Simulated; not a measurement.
# H₂ on a TaN(100) slab cut from the Fm-3m phase: a line through an energy map

Method: DFT PBE, scalar-relativistic, plane waves, PAW.

## (1) The structure to begin with

It takes space group Pmm2 (No. 25, orthorhombic). The conventional cell has a = 6.247 Å, b = 6.247 Å, c = 22.592 Å, α = 90.00°, β = 90.00°, γ = 90.00°. Ta (site symmetry m) is surrounded by 5 N at 2.14 to 2.21 Å. N (site symmetry m) is surrounded by 5 Ta at 2.21 to 2.24 Å. Ta (site symmetry m) is surrounded by 6 N at 2.21 to 2.35 Å. N (site symmetry m) has 6 Ta at 2.13 to 2.21 Å as nearest neighbours.

Coordinates:

```cif
data_structure
_symmetry_space_group_name_H-M 'P 1'
_symmetry_Int_Tables_number 1
_cell_length_a 6.2470
_cell_length_b 6.2470
_cell_length_c 22.5918
_cell_angle_alpha 90.000
_cell_angle_beta 90.000
_cell_angle_gamma 90.000
_cell_volume 881.63
loop_
_atom_site_label
_atom_site_type_symbol
_atom_site_fract_x
_atom_site_fract_y
_atom_site_fract_z
_atom_site_occupancy
Ta1 Ta 0.00000 0.00000 0.17706 1
Ta2 Ta 0.00000 0.50000 0.17706 1
Ta3 Ta 0.50000 0.00000 0.17706 1
Ta4 Ta 0.50000 0.50000 0.17706 1
N1 N 0.25000 0.25000 0.17706 1
N2 N 0.25000 0.75000 0.17706 1
N3 N 0.75000 0.25000 0.17706 1
N4 N 0.75000 0.75000 0.17706 1
Ta5 Ta 0.25000 0.25000 0.27625 1
Ta6 Ta 0.25000 0.75000 0.27625 1
Ta7 Ta 0.75000 0.25000 0.27625 1
Ta8 Ta 0.75000 0.75000 0.27625 1
N5 N 0.00000 0.00000 0.27180 1
N6 N 0.00000 0.50000 0.27180 1
N7 N 0.50000 0.00000 0.27180 1
N8 N 0.50000 0.50000 0.27180 1
Ta9 Ta 0.00000 0.00000 0.36626 1
Ta10 Ta 0.00000 0.50000 0.36626 1
Ta11 Ta 0.50000 0.00000 0.36626 1
Ta12 Ta 0.50000 0.50000 0.36626 1
N9 N 0.25000 0.25000 0.38030 1
N10 N 0.25000 0.75000 0.38030 1
N11 N 0.75000 0.25000 0.38030 1
N12 N 0.75000 0.75000 0.38030 1
H1 H 0.65547 0.00000 0.42855 1
H2 H 0.84453 0.00000 0.42855 1
```

This is the start of the line's first point, built on a substrate relaxed beforehand with the same method.

## (2) The scan

Atoms count from 1 in the order of the input.

H2 lies flat over one site of a rigid substrate while its bond length and height are varied.

The axes are (1) distance H25-H26: 8 values from 0.650 to 2.650 Å; (2) height of the H2 axis above the plane of N21: 9 values from 0.45 to 3.60 Å.

Nothing else is relaxed. Points are written as (first, second).

## (3) The run at (1.181 Å, 1.09 Å)

The cell repeats along c, and a dipole correction in the vacuum removes the field between the copies.

Input file input.yaml:

```yaml
crystal:
  lattice:
    - [6.246962505, 0.0, 0.0]
    - [0.0, 6.246962505, 0.0]
    - [0.0, 0.0, 22.5917515851]
  atoms:
    - { symbol: Ta, position: [0.0, 0.0, 0.1770557712] }
    - { symbol: Ta, position: [0.0, 0.5, 0.1770557712] }
    - { symbol: Ta, position: [0.5, 0.0, 0.1770557712] }
    - { symbol: Ta, position: [0.5, 0.5, 0.1770557712] }
    - { symbol: "N", position: [0.25, 0.25, 0.1770557712] }
    - { symbol: "N", position: [0.25, 0.75, 0.1770557712] }
    - { symbol: "N", position: [0.75, 0.25, 0.1770557712] }
    - { symbol: "N", position: [0.75, 0.75, 0.1770557712] }
    - { symbol: Ta, position: [0.25, 0.25, 0.2762497865] }
    - { symbol: Ta, position: [0.25, 0.75, 0.2762497865] }
    - { symbol: Ta, position: [0.75, 0.25, 0.2762497865] }
    - { symbol: Ta, position: [0.75, 0.75, 0.2762497865] }
    - { symbol: "N", position: [0.0, 0.0, 0.2717969833] }
    - { symbol: "N", position: [0.0, 0.5, 0.2717969833] }
    - { symbol: "N", position: [0.5, 0.0, 0.2717969833] }
    - { symbol: "N", position: [0.5, 0.5, 0.2717969833] }
    - { symbol: Ta, position: [0.0, 0.0, 0.3662594426] }
    - { symbol: Ta, position: [0.0, 0.5, 0.3662594426] }
    - { symbol: Ta, position: [0.5, 0.0, 0.3662594426] }
    - { symbol: Ta, position: [0.5, 0.5, 0.3662594426] }
    - { symbol: "N", position: [0.25, 0.25, 0.3803048007] }
    - { symbol: "N", position: [0.25, 0.75, 0.3803048007] }
    - { symbol: "N", position: [0.75, 0.25, 0.3803048007] }
    - { symbol: "N", position: [0.75, 0.75, 0.3803048007] }
    - { symbol: H, position: [0.6554740605, 1.0, 0.4285524984] }
    - { symbol: H, position: [0.8445259395, 1.0, 0.4285524984] }
basis:
  ecutwfc: 420
kpoints:
  mp_grid: { grid: [5, 5, 1] }
hamiltonian:
  xc: pbe
scf:
  occupations: { method: gaussian, width: 0.1 }
output:
  forces: true
  eigenvalues: true
efield:
  axis: 3
  dipole_correction: true
  ramp_width: 0.04
```

Launch:

```console
> dft run input.yaml --threads 4 --pin off --max-ram 12288MiB --backend cpu --events-out ev --progress --plain --runs-dir out
```

Q: Estimate wall time and peak memory on 4 threads of Arm Neoverse V1, shared host.

About 35 s, with a peak of 2.5 GiB.
